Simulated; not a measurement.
# C₃H₁₁NO₃Ti: a spread of methods and bases, part 2 of 2

Gaussian basis; the settings change from run to run. Earlier steps stand in the parts before.

### Step 7. wB97/x2c-TZVPPall

This run has multiplicity 3, atoms shaken by 0.08 Å.

The input, in.yaml:

```yaml
crystal:
  periodic: [false, false, false]
  atoms:
    - {symbol: C, position_ang: [-1.422801, -0.850290, 0.409648]}
    - {symbol: C, position_ang: [-1.102682, 0.098808, -0.735921]}
    - {symbol: C, position_ang: [-1.225294, -0.444410, -2.049868]}
    - {symbol: N, position_ang: [0.137384, 0.748753, -0.493460]}
    - {symbol: Ti, position_ang: [1.579743, 0.611049, 0.909250]}
    - {symbol: O, position_ang: [2.614651, 2.112542, 0.700567]}
    - {symbol: O, position_ang: [2.364024, -0.889522, 0.765077]}
    - {symbol: O, position_ang: [0.708578, 0.681501, 2.526352]}
    - {symbol: H, position_ang: [-2.439904, -1.336361, 0.236448]}
    - {symbol: H, position_ang: [-0.607776, -1.622044, 0.513916]}
    - {symbol: H, position_ang: [-1.491163, -0.429274, 1.350265]}
    - {symbol: H, position_ang: [-1.905817, 0.950990, -0.507576]}
    - {symbol: H, position_ang: [-2.118792, -0.863583, -2.346034]}
    - {symbol: H, position_ang: [-0.422717, -1.095732, -1.880801]}
    - {symbol: H, position_ang: [-0.979702, 0.384164, -2.917075]}
    - {symbol: H, position_ang: [0.401049, 1.309911, -1.083284]}
    - {symbol: H, position_ang: [2.733466, 2.633465, 1.155894]}
    - {symbol: H, position_ang: [2.190937, -1.694345, 0.248436]}
    - {symbol: H, position_ang: [0.671087, 0.031399, 3.122742]}
basis:
  gaussian: {orbitals: x2c-TZVPPall}
magnetization: {spin_polarized: true, initial_magnetization: 2}
hamiltonian: {xc: {name: wB97}}
```

Run with:

```bash
$ dft run in.yaml --threads 4 --pin off --events-out ev --progress --plain --max-ram 41984MiB --backend cuda --devices 0, --max-vram 37GiB
```

Output, cut to the lines that bear on the results:

```text
Functional definition: wB97
  name "wB97"
  cite "Chai & Head-Gordon, J. Chem. Phys. 128, 084106 (2008) doi:10.1063/1.2834918"
  cite "Becke, J. Chem. Phys. 107, 8554 (1997) doi:10.1063/1.475007"
[...]
  # The coefficients of nought are those of the uniform gas.
[...]
      + integral(e_c_pw_opposite_spin*poly(b97_u_opposite, 1, cos1, cos2, cos3, cos4))
2230 factors; their error is unknown
701 factors; integrals over basis functions are off by at most 2.0e-5 eV
[...]
mean field -34162.05686742 eV, -1255.4324340039 hartree, gradient 6.4e-6 eV, S^2 2.006549; 6 other end points of the search recorded, 0 dependent functions left out
reference -34162.05685118 eV, -1255.4324334071 hartree; 42, 40 occupied and 393, 395 virtual orbitals, 2230 factors
Total energy: -34162.05685118 eV, -1255.4324334071 hartree
Relativity: scalar
```

Run time: 20 s. Hardware: 1 × H100 (card shared with other runs) with 4 threads of AMD EPYC 7R13, shared host; peak host memory 1.3 GiB.

⟨S²⟩ 2.007.

### Step 8. CCSD(T)/6-31G*

Options: multiplicity 3.

The input, in.yaml:

```yaml
crystal:
  periodic: [false, false, false]
  atoms:
    - {symbol: C, position_ang: [-1.457430, -0.837435, 0.424463]}
    - {symbol: C, position_ang: [-1.111449, 0.166066, -0.660839]}
    - {symbol: C, position_ang: [-1.166462, -0.475546, -2.040614]}
    - {symbol: N, position_ang: [0.195374, 0.746305, -0.417034]}
    - {symbol: Ti, position_ang: [1.481057, 0.583355, 0.943684]}
    - {symbol: O, position_ang: [2.629751, 1.947215, 0.659535]}
    - {symbol: O, position_ang: [2.348358, -1.001385, 0.802372]}
    - {symbol: O, position_ang: [0.701618, 0.651067, 2.576343]}
    - {symbol: H, position_ang: [-2.447169, -1.264023, 0.250000]}
    - {symbol: H, position_ang: [-0.733328, -1.659092, 0.431661]}
    - {symbol: H, position_ang: [-1.452118, -0.367472, 1.409296]}
    - {symbol: H, position_ang: [-1.868519, 0.964853, -0.629109]}
    - {symbol: H, position_ang: [-2.164285, -0.871061, -2.248404]}
    - {symbol: H, position_ang: [-0.447686, -1.297074, -2.105347]}
    - {symbol: H, position_ang: [-0.922606, 0.249142, -2.821983]}
    - {symbol: H, position_ang: [0.457766, 1.396518, -1.150483]}
    - {symbol: H, position_ang: [2.835524, 2.717775, 1.188910]}
    - {symbol: H, position_ang: [2.282297, -1.688433, 0.140145]}
    - {symbol: H, position_ang: [0.797506, 0.034925, 3.303505]}
basis:
  gaussian: {orbitals: "6-31G*"}
magnetization: {spin_polarized: true, initial_magnetization: 2}
hamiltonian: {xc: {name: HF}}
correlation: {method: ccsd_t}
```

The command is unchanged.

Output, cut to the lines that bear on the results:

```text
Functional definition: HF
  name "HF"
  cite "Fock, Z. Phys. 61, 126 (1930) doi:10.1007/BF01340294"
  parent pbe
[...]
1666 factors; integrals over basis functions are off by at most 9.8e-4 eV
[...]
mean field -33945.40576014 eV, -1247.4706526628 hartree, gradient 3.3e-6 eV, S^2 2.011703; 12 other end points of the search recorded, 0 dependent functions left out
determinant -33945.40576014 eV, -1247.4706526628 hartree, with singles and doubles -33984.36142131 eV, -1248.9022468057 hartree
determinant -33945.26070112 eV, -1247.4653218421 hartree, with singles and doubles -33984.15250659 eV, -1248.8945693313 hartree
determinant -33944.22194741 eV, -1247.4271483473 hartree, with singles and doubles -33983.20619402 eV, -1248.8597929856 hartree
determinant -33945.40576014 eV, -1247.4706526628 hartree, with singles and doubles -33984.37201966 eV, -1248.9026362877 hartree
determinant -33945.26070112 eV, -1247.4653218421 hartree, with singles and doubles -33984.15544650 eV, -1248.8946773710 hartree
12 core orbitals not correlated: weight in the atoms' cores, before any rotation towards them, 1.000 or more for the frozen orbitals, at most 0.000 for the correlated occupied ones
reference -33945.40576014 eV, -1247.4706526628 hartree; 30, 28 occupied and 121, 123 virtual orbitals, 1666 factors
second order -36.80585000 eV of doubles, -0.00000000 eV of singles
cycle   1  -38.96625974 eV  change   -2.2e-7 eV  update   7.0e-6
perturbative correction -1.06195754 eV, -0.0390262196 hartree
Total energy: -33985.43397742 eV, -1248.9416625156 hartree
```

It took 36 s on 1 × H100 (card shared with other runs) with 4 threads of AMD EPYC 7R13, shared host; peak host memory 1.9 GiB.

⟨S²⟩ 2.012, T1 0.023.

### Step 9. B97/cc-pVDZ

Set apart from the defaults: atoms shaken by 0.08 Å, a point charge of -1.00 e beside it, high accuracy.

The input, in.yaml:

```yaml
crystal:
  periodic: [false, false, false]
  atoms:
    - {symbol: C, position_ang: [-1.434080, -0.841995, 0.405183]}
    - {symbol: C, position_ang: [-1.135609, 0.124588, -0.636919]}
    - {symbol: C, position_ang: [-1.170310, -0.467476, -1.934871]}
    - {symbol: N, position_ang: [0.146938, 0.706451, -0.421967]}
    - {symbol: Ti, position_ang: [1.575168, 0.626571, 0.976749]}
    - {symbol: O, position_ang: [2.600630, 1.850379, 0.668571]}
    - {symbol: O, position_ang: [2.393154, -0.822806, 0.660031]}
    - {symbol: O, position_ang: [0.676617, 0.795470, 2.452825]}
    - {symbol: H, position_ang: [-2.545127, -1.295095, 0.117582]}
    - {symbol: H, position_ang: [-0.819391, -1.866930, 0.471134]}
    - {symbol: H, position_ang: [-1.363688, -0.326867, 1.468188]}
    - {symbol: H, position_ang: [-1.955409, 1.074207, -0.629529]}
    - {symbol: H, position_ang: [-2.010165, -0.912763, -2.334604]}
    - {symbol: H, position_ang: [-0.434843, -1.199946, -1.995246]}
    - {symbol: H, position_ang: [-0.958554, 0.179745, -2.705406]}
    - {symbol: H, position_ang: [0.460497, 1.289711, -1.218315]}
    - {symbol: H, position_ang: [2.854335, 2.888346, 1.307638]}
    - {symbol: H, position_ang: [2.267713, -1.643898, 0.145762]}
    - {symbol: H, position_ang: [0.820497, 0.045803, 3.276699]}
basis:
  gaussian: {orbitals: cc-pVDZ, point_charges: [{charge: -1.00, position_ang: [7.759, -0.645, -0.320]}]}
hamiltonian: {xc: {name: B97}}
accuracy: high
output: {forces: true}
```

Run with:

```bash
$ dft run in.yaml --threads 4 --pin off --events-out ev --progress --plain --max-ram 41984MiB --backend cpu
```

Output:

```text
Functional definition: B97
  name "B97"
  cite "Becke, J. Chem. Phys. 107, 8554 (1997) doi:10.1063/1.475007"
  parameter cx = 0.1943
  parameter cx0 = 0.8094
  parameter cx1 = 0.5073
  parameter cx2 = 0.7481
  parameter css0 = 0.1737
  parameter css1 = 2.3487
  parameter css2 = -2.4868
  parameter cos0 = 0.9454
  parameter cos1 = 0.7471
  parameter cos2 = -4.5961
  exchange = spin_sum(e_x_unif_s*poly(b97_u_x, cx0, cx1, cx2)) + cx*exact_x
  correlation = spin_sum(e_c_pw_same_spin*poly(b97_u_same, css0, css1, css2))
      + integral(e_c_pw_opposite_spin*poly(b97_u_opposite, cos0, cos1, cos2))
4877 factors; integrals over basis functions are off by at most 4.2e-9 eV
mean field evaluation 1: about -34009.2033 eV, gradient 1.1e2 eV
mean field evaluation 2: about -33898.0012 eV, gradient 2.4e2 eV
mean field evaluation 4: about -34031.8858 eV, gradient 1.8e1 eV
mean field evaluation 8: about -34032.5857 eV, gradient 1.0e0 eV
mean field evaluation 16: about -34032.8910 eV, gradient 1.5e-3 eV
mean field -34032.89097292 eV, -1250.6856749329 hartree, gradient 4.1e-8 eV, S^2 0.000000; 0 other end points of the search recorded, 0 dependent functions left out
the calculation of the forces begins
reference -34032.89097762 eV, -1250.6856751054 hartree; 41, 41 occupied and 155, 155 virtual orbitals, 4877 factors
Total energy: -34032.89097762 eV, -1250.6856751054 hartree
Atom 0 at    -1.434080    -0.841995     0.405183 Å, force    -2.803820    -3.297027     3.098470 eV/Å
Atom 1 at    -1.135609     0.124588    -0.636919 Å, force    -0.946612     4.225204     0.786808 eV/Å
Atom 2 at    -1.170310    -0.467476    -1.934871 Å, force     0.208162    -0.722015    -1.302148 eV/Å
Atom 3 at     0.146938     0.706451    -0.421967 Å, force     2.363704     1.210342     0.650057 eV/Å
Atom 4 at     1.575168     0.626571     0.976749 Å, force    -5.817882    -2.208356    -2.347125 eV/Å
Atom 5 at     2.600630     1.850379     0.668571 Å, force     5.610887    10.369874     1.898401 eV/Å
Atom 6 at     2.393154    -0.822806     0.660031 Å, force     1.655327    -4.016681    -0.531808 eV/Å
Atom 7 at     0.676617     0.795470     2.452825 Å, force    -0.608372    -3.166547     6.630949 eV/Å
Atom 8 at    -2.545127    -1.295095     0.117582 Å, force     2.231760     1.177992     1.321900 eV/Å
Atom 9 at    -0.819391    -1.866930     0.471134 Å, force    -0.578685     2.246120    -0.480765 eV/Å
Atom 10 at    -1.363688    -0.326867     1.468188 Å, force    -0.538740    -1.200139    -1.820800 eV/Å
Atom 11 at    -1.955409     1.074207    -0.629529 Å, force     1.218661    -2.265281     0.298067 eV/Å
Atom 12 at    -2.010165    -0.912763    -2.334604 Å, force    -3.062900    -1.362462    -0.173650 eV/Å
Atom 13 at    -0.434843    -1.199946    -1.995246 Å, force     1.949824    -1.875766    -0.094223 eV/Å
Atom 14 at    -0.958554     0.179745    -2.705406 Å, force     1.031050     2.418504    -2.049336 eV/Å
Atom 15 at     0.460497     1.289711    -1.218315 Å, force    -0.314667    -0.336960     0.316822 eV/Å
Atom 16 at     2.854335     2.888346     1.307638 Å, force    -1.198427    -5.000858    -3.142202 eV/Å
Atom 17 at     2.267713    -1.643898     0.145762 Å, force     0.252588     0.617919     0.367715 eV/Å
Atom 18 at     0.820497     0.045803     3.276699 Å, force    -0.681432     3.192943    -3.431398 eV/Å
Dipole moment:     0.491332    -0.047754     0.223118 e Å
```

Run time: 48 s. Hardware: 4 threads of AMD EPYC 7R13, shared host; peak memory 2.1 GiB.

Largest force 11.942 eV/Å, dipole 2.60 D.

### Step 10. The runs in one table

```
             level  charge  multiplicity               geometry  functions  energy (eV)   time
B3LYP5/aug-pcseg-2      -1             2                relaxed        656   -34040.016   23 s
    revPBE/cc-pVDZ       0             1  relaxed, point charge        196   -34039.630  7.5 s
    BLYP/def2-TZVP       0             1                relaxed        328   -34045.750   11 s
   revPBE0/cc-pVTZ      -1             2                relaxed        432   -34038.073   17 s
wB97X/ANO-RCC-VTZP       0             1                relaxed        423   -34170.334   12 s
 wB97/x2c-TZVPPall       0             3                 shaken        435   -34162.057   20 s
    CCSD(T)/6-31G*       0             3                relaxed        163   -33985.434   36 s
       B97/cc-pVDZ       0             1   shaken, point charge        196   -34032.891   48 s
```

### Step 11. Outcome

What follows sums up all 2 parts.

| quantity | value |
| --- | --- |
| runs | 8 |
| quickest | revPBE/cc-pVDZ, 7.5 s |
| slowest | B97/cc-pVDZ, 48 s |
| spread of total energies, same state and geometry | 124.6 eV |

**Reading.** Run time spans a factor of 6, from revPBE/cc-pVDZ to B97/cc-pVDZ. The jobs differ in tasks and options as well as level. The totals spread over 125 eV; they can't be compared across methods or bases. Some of these runs are scalar-relativistic and others not, which shifts the totals of all-electron atoms past neon by several eV an atom and more; core potentials, where a basis has them, take the core out of the total altogether. At the PBE0-D4/def2-TZVP geometry and in the same state, the sound runs without point charges leave forces up to 0.66 eV/Å (BLYP/def2-TZVP).
